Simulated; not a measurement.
# K4HgAs2: one candidate structure, part 2 of 2

Aim: relax K4HgAs2 from this start, structure reported for this formula (R-3m, No. 166), and see where it ends.

DFT PBE, scalar-relativistic, plane waves, PAW. Earlier steps stand in the parts before.

## (4) The relaxation

Input file input.yaml:

```yaml
crystal:
  lattice:
    - [2.8990551761, 1.6737702863, 9.3888639339]
    - [-2.8990551761, 1.6737702863, 9.3888639339]
    - [0.0, -3.3475405727, 9.3888639339]
  atoms:
    - { symbol: K, position: [0.3898661827, 0.3898661827, 0.3898661827] }
    - { symbol: K, position: [0.6101338173, 0.6101338173, 0.6101338173] }
    - { symbol: K, position: [0.2075109447, 0.2075109447, 0.2075109447] }
    - { symbol: K, position: [0.7924890553, 0.7924890553, 0.7924890553] }
    - { symbol: Hg, position: [0.0, 0.0, 0.0] }
    - { symbol: As, position: [0.0895114363, 0.0895114363, 0.0895114363] }
    - { symbol: As, position: [0.9104885637, 0.9104885637, 0.9104885637] }
basis:
  ecutwfc: 420
kpoints:
  mp_grid: { grid: [6, 6, 6] }
hamiltonian:
  xc: pbe
scf:
  occupations: { method: gaussian, width: 0.02 }
output:
  forces: true
  stress: true
  eigenvalues: true
relax:
  adjacent_minimum: "off"
  f_tol: 0.01
  max_steps: 80
  cell: { stress_tol: 0.05 }
```

On the command line:

```
dft run input.yaml --threads 1 --pin off --max-ram 2560MiB --backend cpu --events-out ev --progress --plain --runs-dir out
```

Output:

```text
Warning: RAYON_NUM_THREADS=1 ignored (pool sized by the plan → 1); use --threads N
basis.fft_grid_basis auto: the FFT boxes are laid along the combinations [[1, 0, -1], [0, 1, -1], [0, 0, 1]] of the cell's own vectors, 5.798, 5.798 and 9.968 Å long. The dense box has 40×40×72 points. Along the cell's own vectors, as sized, it would have 72×72×72, 3.24 times as many. Of the 12 symmetry operations that the crystal satisfies within crystal.symmetry.tolerance (time reversal apart; of a slab, those that keep its plane) the dense box along the cell's own vectors carries 12, and the one as laid loses 8 of those. basis.fft_grid_basis: typed keeps the cell's own vectors: state it where this run's energies or levels are differenced outside the engine with another run's, or held beside a run that keeps those vectors.
[... 10 set-up lines as earlier in the session ...]
Crystal: 7 atoms, lattice volume = 273.348 Å³
Basis set: ecut = 420 eV, 5377 PW (Γ), FFT grids on a1−a3, a2−a3, a3, exchange–correlation on 80×80×144 points (8 copies of the dense FFT grid, shifted against one another)
Bands: 52, of which v1, the nominal top of the filled ones, is band 43 counted from 1 (42 counted from 0)
[... 1 set-up line as earlier in the session ...]
Space group: R-3m (ITA 166), of the structure as read, at distance tolerance 6.5e-5 Å
k-points: 32 of 216
[... 10 set-up lines as earlier in the session ...]
SCF iter   1: F=—  HF=-29680.031239 eV  |F-HF|=—  |Δ(HF+E_count)|=         —  Δρ=1.10e-3  dr2=1.04e-2  ethr=1.77e-3  ⟨swp⟩=8.7  Hψ=7047  notcnv=0  defer=1
preconditioner: auto → Resta (q_TF=auto, 2.250 Å⁻¹)  ε∞=2.6  [insulator: Δε(μ)=0.680 eV  Ē_g=12.529 eV  σ=0.020 eV  W_gap=1.00  n_scr=48 (ndim 8)  ℏωp=15.9 eV  f_vac=0.197  D(μ)=0.00/eV (n_scr^D=0)  ε∞_Penn≈2.6]
SCF iter   2: F=—  HF=-29680.031639 eV  |F-HF|=—  |Δ(HF+E_count)|=   4.00e-4  Δρ=5.69e-4  dr2=2.74e-3  ethr=1.21e-5  ⟨swp⟩=3.0  Hψ=2599  notcnv=0  defer=119
SCF iter   3: F=—  HF=-29680.031395 eV  |F-HF|=—  |Δ(HF+E_count)|=   2.44e-4  Δρ=2.50e-4  dr2=3.57e-4  ethr=3.18e-6  ⟨swp⟩=2.0  Hψ=1983  notcnv=0  defer=119
SCF iter   4: F=—  HF=-29680.031445 eV  |F-HF|=—  |Δ(HF+E_count)|=   4.99e-5  Δρ=1.06e-4  dr2=5.30e-5  ethr=4.15e-7  ⟨swp⟩=2.5  Hψ=2403  notcnv=0  defer=119
SCF iter   5: F=—  HF=-29680.031649 eV  |F-HF|=—  |Δ(HF+E_count)|=   2.04e-4  Δρ=3.41e-5  dr2=6.03e-6  ethr=6.16e-8  ⟨swp⟩=2.2  Hψ=2776  notcnv=0  defer=119
SCF iter   6: F=—  HF=-29680.031654 eV  |F-HF|=—  |Δ(HF+E_count)|=   4.25e-6  Δρ=1.23e-5  dr2=1.28e-6  ethr=7.02e-9  ⟨swp⟩=2.0  Hψ=2793  notcnv=0  defer=119
SCF iter   7: F=—  HF=-29680.031655 eV  |F-HF|=—  |Δ(HF+E_count)|=   1.05e-6  Δρ=4.42e-6  dr2=1.59e-7  ethr=1.48e-9  ⟨swp⟩=2.0  Hψ=1961  notcnv=0  defer=119
SCF iter   8: F=-29680.031655 eV  HF=-29680.031655 eV  |F-HF|=2.31e-9  |Δ(HF+E_count)|=   1.65e-7  Δρ=2.27e-6  dr2=4.94e-8  ethr=1.16e-10  ⟨swp⟩=11.1  Hψ=6847  notcnv=0
SCF 1 converged in 8 iterations: F = -29680.031655 eV  dr2 = 4.94e-8
relax step   1: F+E_penalty+E_count = -29680.03165472 eV  Δ(F+E_penalty+E_count) = +0.000e0 eV  max|allowed force component| = 2.640e-2 eV/Å  Δτ_max = 0.0000 Å  P = +0.069 GPa  Ω = 273.348 Å³  (8 SCF iters, dr2 threshold 1.00e-7 eV, accepted)
Crystal: 7 atoms, lattice volume = 274.035 Å³
Basis set: ecut = 420 eV, 5395 PW (Γ), FFT grids on a1−a3, a2−a3, a3, exchange–correlation on 80×80×144 points (8 copies of the dense FFT grid, shifted against one another)
[... 2 set-up lines as earlier in the session ...]
iter 1 solved again at ethr=1.63e-7 eV; its pass at ethr=3.10e-3 eV (dr2=1.40e-4 eV) is discarded
SCF iter   1: F=—  HF=-29680.031887 eV  |F-HF|=—  |Δ(HF+E_count)|=         —  Δρ=1.64e-4  dr2=1.56e-4  ethr=1.63e-7  ⟨swp⟩=2.6  Hψ=7095  notcnv=0
preconditioner: auto → Resta (q_TF=auto, 2.249 Å⁻¹)  ε∞=2.6  [insulator: Δε(μ)=0.704 eV  Ē_g=12.532 eV  σ=0.020 eV  W_gap=1.00  n_scr=48 (ndim 8)  ℏωp=15.9 eV  f_vac=0.192  D(μ)=0.00/eV (n_scr^D=0)  ε∞_Penn≈2.6]
SCF iter   2: F=—  HF=-29680.031857 eV  |F-HF|=—  |Δ(HF+E_count)|=   2.96e-5  Δρ=7.88e-5  dr2=1.31e-5  ethr=1.63e-7  ⟨swp⟩=2.0  Hψ=2015  notcnv=0
SCF iter   3: F=—  HF=-29680.032022 eV  |F-HF|=—  |Δ(HF+E_count)|=   1.64e-4  Δρ=3.02e-5  dr2=2.73e-6  ethr=1.52e-8  ⟨swp⟩=2.6  Hψ=2590  notcnv=0
SCF iter   4: F=—  HF=-29680.032022 eV  |F-HF|=—  |Δ(HF+E_count)|=   5.56e-8  Δρ=7.40e-6  dr2=2.78e-7  ethr=3.17e-9  ⟨swp⟩=2.0  Hψ=2048  notcnv=0
SCF iter   5: F=—  HF=-29680.032022 eV  |F-HF|=—  |Δ(HF+E_count)|=   2.37e-7  Δρ=2.54e-6  dr2=6.57e-8  ethr=5.07e-11  ⟨swp⟩=6.7  Hψ=7104  notcnv=0
SCF iter   6: F=-29680.032022 eV  HF=-29680.032022 eV  |F-HF|=1.32e-8  |Δ(HF+E_count)|=   3.58e-8  Δρ=1.09e-6  dr2=8.16e-9  ethr=5.07e-11  ⟨swp⟩=4.0  Hψ=4859  notcnv=0
SCF 2 converged in 6 iterations: F = -29680.032022 eV  dr2 = 8.16e-9
relax step   2: F+E_penalty+E_count = -29680.03202224 eV  Δ(F+E_penalty+E_count) = -3.675e-4 eV  max|allowed force component| = 2.918e-3 eV/Å  Δτ_max = 0.0029 Å  P = +0.049 GPa  Ω = 274.035 Å³  energy of the carried Pulay correction = -3.858e-5 eV  (6 SCF iters, dr2 threshold 4.36e-8 eV, accepted)
Crystal: 7 atoms, lattice volume = 274.955 Å³
Basis set: ecut = 420 eV, 5407 PW (Γ), FFT grids on a1−a3, a2−a3, a3, exchange–correlation on 80×80×144 points (8 copies of the dense FFT grid, shifted against one another)
iter 1 solved again at ethr=3.20e-7 eV; its pass at ethr=3.10e-3 eV (dr2=2.75e-4 eV) is discarded
SCF iter   1: F=—  HF=-29680.032034 eV  |F-HF|=—  |Δ(HF+E_count)|=         —  Δρ=1.65e-4  dr2=3.39e-4  ethr=3.20e-7  ⟨swp⟩=2.8  Hψ=7099  notcnv=0
preconditioner: auto → Resta (q_TF=auto, 2.248 Å⁻¹)  ε∞=2.6  [insulator: Δε(μ)=0.698 eV  Ē_g=12.529 eV  σ=0.020 eV  W_gap=1.00  n_scr=48 (ndim 8)  ℏωp=15.8 eV  f_vac=0.193  D(μ)=0.00/eV (n_scr^D=0)  ε∞_Penn≈2.6]
SCF iter   2: F=—  HF=-29680.031968 eV  |F-HF|=—  |Δ(HF+E_count)|=   6.60e-5  Δρ=7.08e-5  dr2=1.95e-5  ethr=3.20e-7  ⟨swp⟩=2.0  Hψ=2053  notcnv=0
SCF iter   3: F=—  HF=-29680.031973 eV  |F-HF|=—  |Δ(HF+E_count)|=   4.84e-6  Δρ=3.08e-5  dr2=4.38e-6  ethr=2.27e-8  ⟨swp⟩=2.0  Hψ=3006  notcnv=0
SCF iter   4: F=—  HF=-29680.032139 eV  |F-HF|=—  |Δ(HF+E_count)|=   1.67e-4  Δρ=1.25e-5  dr2=8.12e-7  ethr=5.09e-9  ⟨swp⟩=2.6  Hψ=2534  notcnv=0
SCF iter   5: F=—  HF=-29680.032140 eV  |F-HF|=—  |Δ(HF+E_count)|=   3.04e-7  Δρ=3.47e-6  dr2=1.11e-7  ethr=9.44e-10  ⟨swp⟩=2.0  Hψ=2912  notcnv=0
SCF iter   6: F=—  HF=-29680.032140 eV  |F-HF|=—  |Δ(HF+E_count)|=   7.03e-8  Δρ=1.49e-6  dr2=1.61e-8  ethr=1.29e-10  ⟨swp⟩=2.0  Hψ=2912  notcnv=0
SCF iter   7: F=-29680.032140 eV  HF=-29680.032140 eV  |F-HF|=2.36e-9  |Δ(HF+E_count)|=   3.52e-8  Δρ=4.19e-7  dr2=1.05e-9  ethr=9.24e-12  ⟨swp⟩=5.0  Hψ=4911  notcnv=0
SCF 3 converged in 7 iterations: F = -29680.032140 eV  dr2 = 1.05e-9
relax step   3: F+E_penalty+E_count = -29680.03213985 eV  Δ(F+E_penalty+E_count) = -1.176e-4 eV  max|allowed force component| = 9.158e-4 eV/Å  Δτ_max = 0.0025 Å  P = +0.002 GPa  Ω = 274.955 Å³  energy of the carried Pulay correction = -9.016e-5 eV  (7 SCF iters, dr2 threshold 7.94e-9 eV, accepted)
[... 1 set-up line as earlier in the session ...]
iter 1 solved again at ethr=2.02e-6 eV; its pass at ethr=3.10e-3 eV (dr2=1.74e-3 eV) is discarded
SCF iter   1: F=—  HF=-29680.031442 eV  |F-HF|=—  |Δ(HF+E_count)|=         —  Δρ=5.61e-5  dr2=2.82e-7  ethr=2.02e-6  ⟨swp⟩=3.6  Hψ=10551  notcnv=0
eigensolver tolerance schedule: the retry pair's looser diagonalisation over-reported the residual by 6172.38 of it (diagonalisation noise at an unbounded share of the residual, at the tolerance the schedule requests for it); recorded, not acted on — ethr = c·dr2/N_el stays at c = 1.0e-1
preconditioner: auto → Resta (q_TF=auto, 2.248 Å⁻¹)  ε∞=2.6  [insulator: Δε(μ)=0.696 eV  Ē_g=12.527 eV  σ=0.020 eV  W_gap=1.00  n_scr=48 (ndim 8)  ℏωp=15.8 eV  f_vac=0.193  D(μ)=0.00/eV (n_scr^D=0)  ε∞_Penn≈2.6]
SCF iter   2: F=—  HF=-29680.032075 eV  |F-HF|=—  |Δ(HF+E_count)|=   6.33e-4  Δρ=2.82e-5  dr2=5.63e-8  ethr=3.27e-10  ⟨swp⟩=2.9  Hψ=3096  notcnv=0
SCF iter   3: F=—  HF=-29680.032212 eV  |F-HF|=—  |Δ(HF+E_count)|=   1.37e-4  Δρ=9.35e-6  dr2=1.08e-8  ethr=6.55e-11  ⟨swp⟩=2.0  Hψ=2464  notcnv=0
SCF iter   4: F=—  HF=-29680.032228 eV  |F-HF|=—  |Δ(HF+E_count)|=   1.60e-5  Δρ=1.96e-6  dr2=2.94e-9  ethr=1.26e-11  ⟨swp⟩=2.0  Hψ=2912  notcnv=0
SCF iter   5: F=—  HF=-29680.032228 eV  |F-HF|=—  |Δ(HF+E_count)|=   6.89e-7  Δρ=3.01e-7  dr2=5.65e-10  ethr=3.41e-12  ⟨swp⟩=2.0  Hψ=2912  notcnv=0
SCF iter   6: F=—  HF=-29680.032228 eV  |F-HF|=—  |Δ(HF+E_count)|=   8.92e-9  Δρ=1.10e-7  dr2=1.29e-10  ethr=1.00e-12  ⟨swp⟩=2.0  Hψ=1854  notcnv=0
SCF iter   7: F=-29680.032228 eV  HF=-29680.032228 eV  |F-HF|=2.18e-11  |Δ(HF+E_count)|=  1.20e-10  Δρ=4.88e-8  dr2=3.05e-11  ethr=1.00e-12  ⟨swp⟩=4.3  Hψ=4842  notcnv=0
SCF 4 converged in 7 iterations: F = -29680.032228 eV  dr2 = 3.05e-11
relax step   4: F+E_penalty+E_count = -29680.03222845 eV  Δ(F+E_penalty+E_count) = -8.859e-5 eV  max|allowed force component| = 8.995e-4 eV/Å  Δτ_max = 0.0000 Å  P = +0.002 GPa  Ω = 274.955 Å³  stress off target by 4.57e-3 GPa  SCF on the basis re-selected at this cell (its energy is not comparable with the rows above)  (7 SCF iters)
basis re-selected at this cell: Δ(F+E_penalty+E_count) = -8.859e-5 eV, ΔP = -0.000 GPa vs the last step (what re-selecting the basis moved, of the pressure what is left beyond the Pulay correction that the steps carried, after the strain that the cell walked since its last selection, with what the two solves' SCF thresholds leave and, on support functions, any second-order correction that the steps lacked; it is no measure of the basis error at this ecutwfc). This SCF's stress stands 4.57e-3 GPa from its target on what of the cell is left free (relax.cell.stress_tol is 5.00e-2 GPa) and its largest allowed force component is 9.00e-4 eV/Å (relax.f_tol is 1.00e-2 eV/Å): within both
SCF converged after 7 iterations
Free energy (F): -29680.032228 eV
Harris-Foulkes:  -29680.032228 eV  (|F-HF|=2.18e-11)
Internal energy: -29680.032228 eV  (E = F + TS)
E sigma→0 (E₀):  -29680.032228 eV
Fermi energy:    4.594423 eV
--- Per-component energies (eV) ---
  E_band       = -1624.993727
  E_kinetic    = 1824.554526
  E_local      = -11924.964734  (includes V_loc(G=0)·N_el)
  E_nonlocal   = -1219.393725
  E_hartree    = 5433.625408
  E_xc         = -919.100690
  E_vxc        = -1079.725747  (∫ρ·V_xc dr)
  E_paw        = -16741.756802  (= ΣΔE_a)
  E_vpaw       = -92.716228  (= ΣTr[D̂ρ^β])
  E_aug_tail   = 0.000923  (compensation charges beyond the density's cutoff)
  E_ewald      = -6132.997134
  E_smearing   = -0.000000  (= −TS)
  E_closure    = 0.000000  (closes the sum)
  Σ components = -29680.032228   (vs F -29680.032228, Δ=0.00e0)
--- Forces (eV/Å), atoms counted from 1 ---
  atom   1  K      0.00000000    -0.00000000     0.00087537
  atom   2  K      0.00000000     0.00000000    -0.00087537
  atom   3  K      0.00000000    -0.00000000     0.00027101
  atom   4  K      0.00000000     0.00000000    -0.00027101
  atom   5  Hg     0.00000000     0.00000000    -0.00000000
  atom   6  As     0.00000000    -0.00000000     0.00089952
  atom   7  As     0.00000000     0.00000000    -0.00089952
  max |Σ_I F_I| component: 1.08e-19 eV/Å
--- Stress (GPa, compression-positive) ---
        0.000924       0.000000       0.000000
        0.000000       0.000924      -0.000000
        0.000000      -0.000000       0.004567
  P = ⅓ Tr σ = 0.0021 GPa (0.021 kbar)
--- Band table (eV; the first three rows and the last of 32) ---
  k-point 0: bands = ["-110.5935", "-59.0664", "-59.0008", "-59.0008", "-29.7529", "-29.7509", "-29.7151", "-29.7151", "-29.7150", "-29.7150", "-29.6359", "-29.6359", "-29.6359", "-29.6359", "-26.4263", "-26.4236", "-26.2983", "-26.2852", "-10.0181", "-9.9942", "-9.9253", "-9.9253", "-9.9072", "-9.9072", "-9.8440", "-9.8031", "-9.8031", "-9.7972", "-9.7496", "-9.7496", "-5.5762", "-4.6798", "-2.5004", "-2.5004", "-2.3517", "-2.3517", "-2.2938", "0.2531", "3.2075", "3.6014", "3.6014", "4.1759", "4.1759", "4.9420", "7.0991", "7.1936", "7.1936", "7.4166", "7.9927", "8.5078", "8.5078", "9.0830"]
  k-point 1: bands = ["-110.5935", "-59.0664", "-59.0008", "-59.0008", "-29.7529", "-29.7509", "-29.7151", "-29.7151", "-29.7150", "-29.7150", "-29.6359", "-29.6359", "-29.6359", "-29.6359", "-26.4258", "-26.4235", "-26.2978", "-26.2862", "-10.0188", "-9.9997", "-9.9282", "-9.9282", "-9.9207", "-9.9128", "-9.8359", "-9.8216", "-9.8000", "-9.7742", "-9.7518", "-9.7460", "-5.5565", "-4.6673", "-2.5029", "-2.4996", "-2.3527", "-2.3494", "-2.2752", "0.2920", "3.1902", "3.3232", "3.6213", "4.0201", "4.1794", "5.4029", "6.4713", "7.1444", "7.4858", "7.7551", "7.9431", "8.4801", "8.5931", "8.7993"]
  k-point 2: bands = ["-110.5935", "-59.0664", "-59.0008", "-59.0008", "-29.7529", "-29.7509", "-29.7151", "-29.7151", "-29.7150", "-29.7150", "-29.6359", "-29.6359", "-29.6359", "-29.6359", "-26.4249", "-26.4234", "-26.2962", "-26.2886", "-10.0226", "-10.0087", "-9.9404", "-9.9362", "-9.9328", "-9.9242", "-9.8423", "-9.8149", "-9.7944", "-9.7678", "-9.7420", "-9.7394", "-5.5180", "-4.6425", "-2.5081", "-2.4981", "-2.3551", "-2.3448", "-2.2369", "0.3745", "2.9279", "3.2481", "3.6616", "3.7595", "4.1859", "5.8633", "6.1087", "7.0404", "7.3809", "7.5057", "8.1010", "8.7321", "8.7491", "8.9517"]
  k-point 31: bands = ["-110.5935", "-59.0664", "-59.0008", "-59.0008", "-29.7529", "-29.7509", "-29.7151", "-29.7151", "-29.7150", "-29.7150", "-29.6359", "-29.6359", "-29.6359", "-29.6359", "-26.4261", "-26.4238", "-26.2984", "-26.2852", "-10.0197", "-9.9917", "-9.9200", "-9.9200", "-9.9135", "-9.9135", "-9.8414", "-9.8014", "-9.8011", "-9.8011", "-9.7505", "-9.7505", "-5.5370", "-4.7461", "-2.5006", "-2.5006", "-2.3518", "-2.3518", "-2.2547", "0.3176", "2.8165", "3.6271", "3.6271", "4.1442", "4.1442", "6.0480", "6.2202", "7.1939", "7.1939", "7.2840", "8.0501", "8.4716", "8.4716", "9.3160"]
--- Relaxed structure (3 steps of the walk, 3 accepted, 1 SCFs on fresh bases) ---
  F+E_penalty+E_count = -29680.03222845 eV   max|allowed force component| = 8.995e-4 eV/Å   (the final SCF, on the basis selected at the relaxed cell)
  cell:  # Å, volume = 274.9546 Å³
    - [2.906789866014903, 1.6782359116047059, 9.393839683534614]
    - [-2.906789866014903, 1.6782359116047059, 9.393839683534614]
    - [-2.0553792927619414e-34, -3.356471823259438, 9.393839683525675]
  atoms:
    - { symbol: K, position: [0.3899300785663329, 0.3899300785663329, 0.3899300785663328] }
    - { symbol: K, position: [0.6100699214336672, 0.6100699214336672, 0.6100699214336671] }
    - { symbol: K, position: [0.20766543757122163, 0.20766543757122163, 0.20766543757122158] }
    - { symbol: K, position: [0.7923345624287782, 0.7923345624287782, 0.7923345624287781] }
    - { symbol: Hg, position: [5.498926733538493e-22, 5.498926733538483e-22, 5.498926732447033e-22] }
    - { symbol: As, position: [0.08939223654913106, 0.08939223654913106, 0.08939223654913103] }
    - { symbol: As, position: [0.910607763450869, 0.910607763450869, 0.9106077634508686] }
```

Wall time 2 min (1 thread of Arm Neoverse V1, shared host); peak memory 0.69 GiB.

Step by step:

```
step  E - E(step 1) (eV/cell)  largest force component (eV/Å)  pressure (GPa)  volume (Å³)
   1                   0.0000                          0.0264            0.07       273.35
   2                  -0.0004                          0.0029            0.05       274.03
   3                  -0.0005                          0.0009            0.00       274.95
   4                  -0.0006                          0.0009            0.00       274.95
```

Step 1 is the start. Step 4 repeats the geometry before it on a plane-wave basis chosen anew for that cell, so its energy need not be comparable with the rows above.

Lengths and angles in the start's conventional setting:

|  | before | after | change |
| --- | --- | --- | --- |
| a (Å) | 5.798 | 5.814 | +0.3 % |
| b (Å) | 5.798 | 5.814 | +0.3 % |
| c (Å) | 28.167 | 28.182 | +0.1 % |
| volume (Å³/atom) | 39.05 | 39.28 | +0.6 % |
| shortest distance (Å) | 2.521 | 2.519 | -0.1 % |
| space group (0.01 Å) | R-3m | R-3m | same |

The run keeps the 12 symmetry operations of the start, so it could not have lowered the symmetry.

## (5) Changed: mp_grid.shift [0.5, 0.5, 0.5], dispersion d4

Input file input.yaml:

```yaml
crystal:
  lattice:
    - [2.906789866, 1.6782359116, 9.3938396835]
    - [-2.906789866, 1.6782359116, 9.3938396835]
    - [0.0, -3.3564718233, 9.3938396835]
  atoms:
    - { symbol: K, position: [0.3899300786, 0.3899300786, 0.3899300786] }
    - { symbol: K, position: [0.6100699214, 0.6100699214, 0.6100699214] }
    - { symbol: K, position: [0.2076654376, 0.2076654376, 0.2076654376] }
    - { symbol: K, position: [0.7923345624, 0.7923345624, 0.7923345624] }
    - { symbol: Hg, position: [0.0, 0.0, 0.0] }
    - { symbol: As, position: [0.0893922365, 0.0893922365, 0.0893922365] }
    - { symbol: As, position: [0.9106077635, 0.9106077635, 0.9106077635] }
basis:
  ecutwfc: 420
kpoints:
  mp_grid: { grid: [6, 6, 6], shift: [0.5, 0.5, 0.5] }
hamiltonian:
  xc: pbe
  dispersion: d4
scf:
  occupations: { method: gaussian, width: 0.02 }
output:
  forces: true
  eigenvalues: true
  stress: true
```

On the command line:

```
dft run input.yaml --threads 1 --pin off --max-ram 2560MiB --backend cpu --events-out ev --progress --plain --runs-dir out
```

Output, cut to the lines that bear on the results:

```text
Warning: RAYON_NUM_THREADS=1 ignored (pool sized by the plan → 1); use --threads N
[...]
[... 5 set-up lines as earlier in the session ...]
[...]
Crystal: 7 atoms, lattice volume = 274.955 Å³
Basis set: ecut = 420 eV, 5407 PW (Γ), FFT grids on a1−a3, a2−a3, a3, exchange–correlation on 80×80×144 points (8 copies of the dense FFT grid, shifted against one another)
Bands: 52, of which v1, the nominal top of the filled ones, is band 43 counted from 1 (42 counted from 0)
[... 2 set-up lines as earlier in the session ...]
k-points: 28 of 216
[...]
SCF iter   8: F=-29680.825304 eV  HF=-29680.825304 eV  |F-HF|=3.49e-10  |Δ(HF+E_count)|=   1.57e-7  Δρ=2.21e-6  dr2=4.65e-8  ethr=1.16e-10  ⟨swp⟩=10.3  Hψ=5590  notcnv=0
[...]
SCF converged after 8 iterations
Free energy (F): -29680.825304 eV
[...]
E sigma→0 (E₀):  -29680.825304 eV
Fermi energy:    4.620431 eV
[...]
--- Forces (eV/Å), atoms counted from 1 ---
  atom   1  K      0.00000000     0.00000000    -0.00719875
  atom   2  K      0.00000000    -0.00000000     0.00719875
  atom   3  K      0.00000000    -0.00000000     0.00718775
  atom   4  K      0.00000000     0.00000000    -0.00718775
  atom   5  Hg     0.00000000    -0.00000000     0.00000000
  atom   6  As     0.00000000     0.00000000    -0.00254956
  atom   7  As     0.00000000    -0.00000000     0.00254956
[...]
--- Stress (GPa, compression-positive) ---
       -0.466896       0.000000       0.000000
        0.000000      -0.466896       0.000000
        0.000000       0.000000      -0.467887
  P = ⅓ Tr σ = -0.4672 GPa (-4.672 kbar)
--- Band table (eV; the first three rows and the last of 28) ---
[...]
```

It took 27 s on 1 thread of Arm Neoverse V1, shared host; peak memory 0.64 GiB.

| run | ending | energy change | pressure (GPa) | gap (eV) | force (eV/Å) | cycles | time |
| --- | --- | --- | --- | --- | --- | --- | --- |
| step 4 | converged | 0 | 0.0 | 0.70 | 0.00 | - | 2 min |
| variant | converged | -113.3 meV/atom (dispersion and other settings together) | -0.5 | 0.76 | 0.01 | 8 | 27 s |

Changing the k-point mesh and dispersion term moves the energy by -113.3 meV/atom, and the pressure goes from 0.0 to -0.5 GPa and the gap on the mesh goes from 0.70 to 0.76 eV. A gap read on a mesh depends on which points the mesh holds, and a coarse mesh shifts the density too.

## (6) Results

This closing draws on all 2 parts. Changes of volume or cell count from the first structure of part 1.

Formation energies count from the elements, computed with the same settings in runs not shown here.

```
                          quantity                                                                        value
               cell (conventional)  a = 5.814 Å, b = 5.814 Å, c = 28.182 Å, α = 90.00°, β = 90.00°, γ = 120.00°
                       space group                                                               R-3m (No. 166)
                            volume                                                                39.28 Å³/atom
                   gap on the mesh                                                                      0.70 eV
formation energy from the elements                                                               -0.455 eV/atom
```

What this shows: The space group stayed R-3m, and from the first guess the volume went from 37.93 to 39.28 Å³/atom. With -0.45 eV/atom it lies under the elements, which doesn't yet make it stable against other compounds of them. These runs have no spin-orbit coupling; with Hg it would split and shift bands.

These are semilocal Kohn-Sham gaps, which aren't the measured quantity. Such gaps usually fall short of the measured ones; spin-orbit coupling, left out here, narrows gaps with Hg, so the two errors partly cancel.
